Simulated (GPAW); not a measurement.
# KZrO3 (Pm-3m) in GPAW: notebook, part 2 of 2

GPAW 26.7.0. Earlier steps stand in the parts before.

## (4) Relaxation of cell and atoms, PBEsol, target pressure 30 GPa, at which the enthalpy is minimised

Input file run.py:

```python
from ase import Atoms
from ase.filters import FrechetCellFilter
from ase.io import write
from ase.optimize import BFGS
from ase.units import GPa
from gpaw import GPAW, PW, setup_paths

setup_paths.insert(0, '.')

atoms = Atoms(['Zr', 'K', 'O', 'O', 'O'],
              cell=[[4.238285, 0.0, 0.0],
                    [0.0, 4.238285, 0.0],
                    [0.0, 0.0, 4.238285]],
              scaled_positions=[[0.5, 0.5, 0.5],
                                [0.0, 0.0, 0.0],
                                [0.0, 0.5, 0.5],
                                [0.5, 0.0, 0.5],
                                [0.5, 0.5, 0.0]],
              pbc=True)

calc = GPAW(mode=PW(800),
            xc='PBEsol',
            kpts={'size': (6, 6, 6), 'gamma': True},
            occupations={'name': 'fermi-dirac', 'width': 0.05},
            nbands=35,
            convergence={'density': 1e-05, 'forces': 0.0001},
            maxiter=150,
            txt='gpaw.txt')
atoms.calc = calc
opt = BFGS(FrechetCellFilter(atoms, scalar_pressure=30 * GPa), trajectory='relax.traj', logfile='-')
done = opt.run(fmax=0.02, steps=60)
calc.write('gs.gpw')
write('result.traj', atoms)
print('Converged:', done)
print('Cell:', atoms.cell.cellpar().round(4))
print('Volume:', round(atoms.get_volume(), 4))
print(atoms.get_scaled_positions().round(5))
```

Potentials or basis: PAW data sets generated in the run's folder for this functional, pw.

The run is started by

```sh
$ gpaw-setup -f PBEsol K O Zr
$ OMP_NUM_THREADS=1 python run.py
```

gpaw.txt:

```text
__  _  _
 | _ |_)|_||  |
 |__||  | ||/\| - 26.7.0

Input parameters:
  mode=PW(ecut=800.0),
  convergence={'density': 1e-05, 'forces': 0.0001},
  kpts=MonkhorstPack(size=(6, 6, 6), gamma=True),
  maxiter=150,
  nbands=35,
  occupations=Occupations(name='fermi-dirac', width=0.05),
  xc=XC(name='PBEsol')

Diagonalizing LCAO Hamiltonian
Converting LCAO to pw mode
    .---------.
   /|         |
  / |         |
 *  |         |
 | O|  Zr     |
 |  .---------.
 | /  OO     /
 |/         /
 K---------*

Atoms  # Å, Bohr magnetons
|   | symbol |        x |        y |        z |    initial magnetic moments |
|---|--------|----------|----------|----------|-----------------------------|
| 0 |     Zr | 2.119143 | 2.119143 | 2.119143 | ( 0.0000,  0.0000,  0.0000) |
| 1 |      K | 0.000000 | 0.000000 | 0.000000 | ( 0.0000,  0.0000,  0.0000) |
| 2 |      O | 0.000000 | 2.119143 | 2.119143 | ( 0.0000,  0.0000,  0.0000) |
| 3 |      O | 2.119143 | 0.000000 | 2.119143 | ( 0.0000,  0.0000,  0.0000) |
| 4 |      O | 2.119143 | 2.119143 | 0.000000 | ( 0.0000,  0.0000,  0.0000) |

Unit cell  # Å
| periodic |        x |        y |        z |  lengths |    angles |
|----------|----------|----------|----------|----------|-----------|
|      yes | 4.238285 | 0.000000 | 0.000000 | 4.238285 | 90.000000 |
|      yes | 0.000000 | 4.238285 | 0.000000 | 4.238285 | 90.000000 |
|      yes | 0.000000 | 0.000000 | 4.238285 | 4.238285 | 90.000000 |

Number of symmetries: 48
Symmetry operations  # r_c * U_cc + t_c -> r_c
|    | kind |            matrix            |
|----|------|------------------------------|
|  0 |  E   |  1, 0, 0,  0, 1, 0,  0, 0, 1 |
|  1 |  σ   |  1, 0, 0,  0, 1, 0,  0, 0,-1 |
|  2 |  σ   |  1, 0, 0,  0, 0, 1,  0, 1, 0 |
|  3 |  C4  |  1, 0, 0,  0, 0, 1,  0,-1, 0 |
|  4 |  C4  |  1, 0, 0,  0, 0,-1,  0, 1, 0 |
|  5 |  σ   |  1, 0, 0,  0, 0,-1,  0,-1, 0 |
|  6 |  σ   |  1, 0, 0,  0,-1, 0,  0, 0, 1 |
|  7 |  C2  |  1, 0, 0,  0,-1, 0,  0, 0,-1 |
[... 883 lines left out ...]
|       x |        y |        z |
|---------|----------|----------|
| 0.00000 |  0.00000 |  0.00000 |  # Zr   0
| 0.00000 |  0.00000 | -0.00000 |  # K    1
| 0.00000 |  0.00000 |  0.00000 |  # O    2
| 0.00000 | -0.00000 |  0.00000 |  # O    3
| 0.00000 | -0.00000 |  0.00000 |  # O    4

Interpolating wave functions to new cell

         O    Zr
            O
              O
       K

Atoms  # Å, Bohr magnetons
|   | symbol |        x |        y |         z |    initial magnetic moments |
|---|--------|----------|----------|-----------|-----------------------------|
| 0 |     Zr | 1.964682 | 1.964682 |  1.964682 | ( 0.0000,  0.0000,  0.0000) |
| 1 |      K | 0.000000 | 0.000000 | -0.000000 | ( 0.0000,  0.0000,  0.0000) |
| 2 |      O | 0.000000 | 1.964682 |  1.964682 | ( 0.0000,  0.0000,  0.0000) |
| 3 |      O | 1.964682 | 0.000000 |  1.964682 | ( 0.0000,  0.0000,  0.0000) |
| 4 |      O | 1.964682 | 1.964682 |  0.000000 | ( 0.0000,  0.0000,  0.0000) |

Unit cell  # Å
| periodic |         x |         y |         z |  lengths |    angles |
|----------|-----------|-----------|-----------|----------|-----------|
|      yes |  3.929364 |  0.000000 | -0.000000 | 3.929364 | 90.000000 |
|      yes |  0.000000 |  3.929364 | -0.000000 | 3.929364 | 90.000000 |
|      yes | -0.000000 | -0.000000 |  3.929364 | 3.929364 | 90.000000 |

Number of symmetries: 48
Symmetry operations  # r_c * U_cc + t_c -> r_c
|    | kind |            matrix            |
|----|------|------------------------------|
|  0 |  E   |  1, 0, 0,  0, 1, 0,  0, 0, 1 |
|  1 |  σ   |  1, 0, 0,  0, 1, 0,  0, 0,-1 |
|  2 |  σ   |  1, 0, 0,  0, 0, 1,  0, 1, 0 |
|  3 |  C4  |  1, 0, 0,  0, 0, 1,  0,-1, 0 |
|  4 |  C4  |  1, 0, 0,  0, 0,-1,  0, 1, 0 |
|  5 |  σ   |  1, 0, 0,  0, 0,-1,  0,-1, 0 |
|  6 |  σ   |  1, 0, 0,  0,-1, 0,  0, 0, 1 |
|  7 |  C2  |  1, 0, 0,  0,-1, 0,  0, 0,-1 |
|  8 |  σ   |  0, 1, 0,  1, 0, 0,  0, 0, 1 |
[... 275 lines left out ...]
         O    Zr
            O
              O
       K

Atoms  # Å, Bohr magnetons
|   | symbol |        x |         y |         z |    initial magnetic moments |
|---|--------|----------|-----------|-----------|-----------------------------|
| 0 |     Zr | 1.967185 |  1.967185 |  1.967185 | ( 0.0000,  0.0000,  0.0000) |
| 1 |      K | 0.000000 | -0.000000 | -0.000000 | ( 0.0000,  0.0000,  0.0000) |
| 2 |      O | 0.000000 |  1.967185 |  1.967185 | ( 0.0000,  0.0000,  0.0000) |
| 3 |      O | 1.967185 |  0.000000 |  1.967185 | ( 0.0000,  0.0000,  0.0000) |
| 4 |      O | 1.967185 |  1.967185 |  0.000000 | ( 0.0000,  0.0000,  0.0000) |

Unit cell  # Å
| periodic |         x |        y |         z |  lengths |    angles |
|----------|-----------|----------|-----------|----------|-----------|
|      yes |  3.934371 | 0.000000 |  0.000000 | 3.934371 | 90.000000 |
|      yes |  0.000000 | 3.934371 | -0.000000 | 3.934371 | 90.000000 |
|      yes | -0.000000 | 0.000000 |  3.934371 | 3.934371 | 90.000000 |

Number of symmetries: 48
Symmetry operations  # r_c * U_cc + t_c -> r_c
|    | kind |            matrix            |
|----|------|------------------------------|
|  0 |  E   |  1, 0, 0,  0, 1, 0,  0, 0, 1 |
|  1 |  σ   |  1, 0, 0,  0, 1, 0,  0, 0,-1 |
|  2 |  σ   |  1, 0, 0,  0, 0, 1,  0, 1, 0 |
|  3 |  C4  |  1, 0, 0,  0, 0, 1,  0,-1, 0 |
|  4 |  C4  |  1, 0, 0,  0, 0,-1,  0, 1, 0 |
|  5 |  σ   |  1, 0, 0,  0, 0,-1,  0,-1, 0 |
|  6 |  σ   |  1, 0, 0,  0,-1, 0,  0, 0, 1 |
|  7 |  C2  |  1, 0, 0,  0,-1, 0,  0, 0,-1 |
|  8 |  σ   |  0, 1, 0,  1, 0, 0,  0, 0, 1 |
[... 262 lines left out ...]
Forces  # eV/Ang
|        x |        y |        z |
|----------|----------|----------|
|  0.00000 |  0.00000 | -0.00000 |  # Zr   0
|  0.00000 |  0.00000 |  0.00000 |  # K    1
| -0.00000 |  0.00000 | -0.00000 |  # O    2
| -0.00000 | -0.00000 |  0.00000 |  # O    3
| -0.00000 | -0.00000 |  0.00000 |  # O    4

# Writing to gs.gpw (mode='')
```

Run time: 2.9 min. Hardware: 1 thread of Arm Neoverse V2, shared host; peak memory 0.32 GiB.

Results:

| Quantity | Value |
| --- | --- |
| Free energy | -37.0453 eV |
| Relaxed volume | 12.18 Å³/atom |
| Relaxed cell | a = 3.934 Å, b = 3.934 Å, c = 3.934 Å, α = 90.00°, β = 90.00°, γ = 90.00° |
| Space group after relaxing (to 0.05 Å) | Pm-3m (No. 221) |
| Energy change on relaxing (the enthalpy is what falls) | +172.4 meV/atom |
| Ionic steps | 5 |
| Pressure after relaxing | 30.0 GPa |
| Band gap on the k mesh | none (metal or under the smearing width) |

The path:
| step | energy change (eV) | largest force (eV/Å) | pressure (GPa) | volume (Å³) |
| --- | --- | --- | --- | --- |
| 1 | 0.0000 | 0.0000 | -6.88 | 76.13 |
| 2 | -0.0713 | 0.0000 | -3.40 | 73.88 |
| 3 | 0.2075 | 0.0000 | 15.28 | 65.52 |
| 4 | 0.9065 | 0.0000 | 30.83 | 60.67 |
| 5 | 0.8620 | 0.0000 | 30.00 | 60.90 |

Final structure:
```
CELL_PARAMETERS angstrom
3.93437 0.00000 0.00000
0.00000 3.93437 0.00000
0.00000 0.00000 3.93437
ATOMIC_POSITIONS crystal
Zr 0.50000 0.50000 0.50000
K 0.00000 0.00000 0.00000
O 0.00000 0.50000 0.50000
O 0.50000 0.00000 0.50000
O 0.50000 0.50000 0.00000
```

Caveat: the real-space grid changes only in steps as the cell moves; the volume moved by over 15 % at a fixed basis, so the end points are rough; an odd number of electrons without spin polarisation forces a metal; a magnetic or distorted state may lie lower.

## (5) Overview

```tsv
cell	target pressure	gap on the mesh (eV)	pressure (GPa)
relaxed to 10 GPa	10 GPa	none	9.8
relaxed to 20 GPa	20 GPa	none	20.0
relaxed to 30 GPa	30 GPa	none	30.0
```

Alike in all rows: task relaxation of cell and atoms; level PBEsol; potentials or basis PAW data sets generated in the run's folder for this functional, pw; no spin polarisation; k mesh 6 × 6 × 6; cutoff (eV) 800; smearing fermi-dirac 0.05 eV.

Caveats: the real-space grid changes only in steps as the cell moves; an odd number of electrons without spin polarisation forces a metal; a magnetic or distorted state may lie lower; the volume moved by over 15 % at a fixed basis, so the end points are rough (some runs).

Total energies depend on the potentials used, so only differences within one code and one set of settings carry meaning.
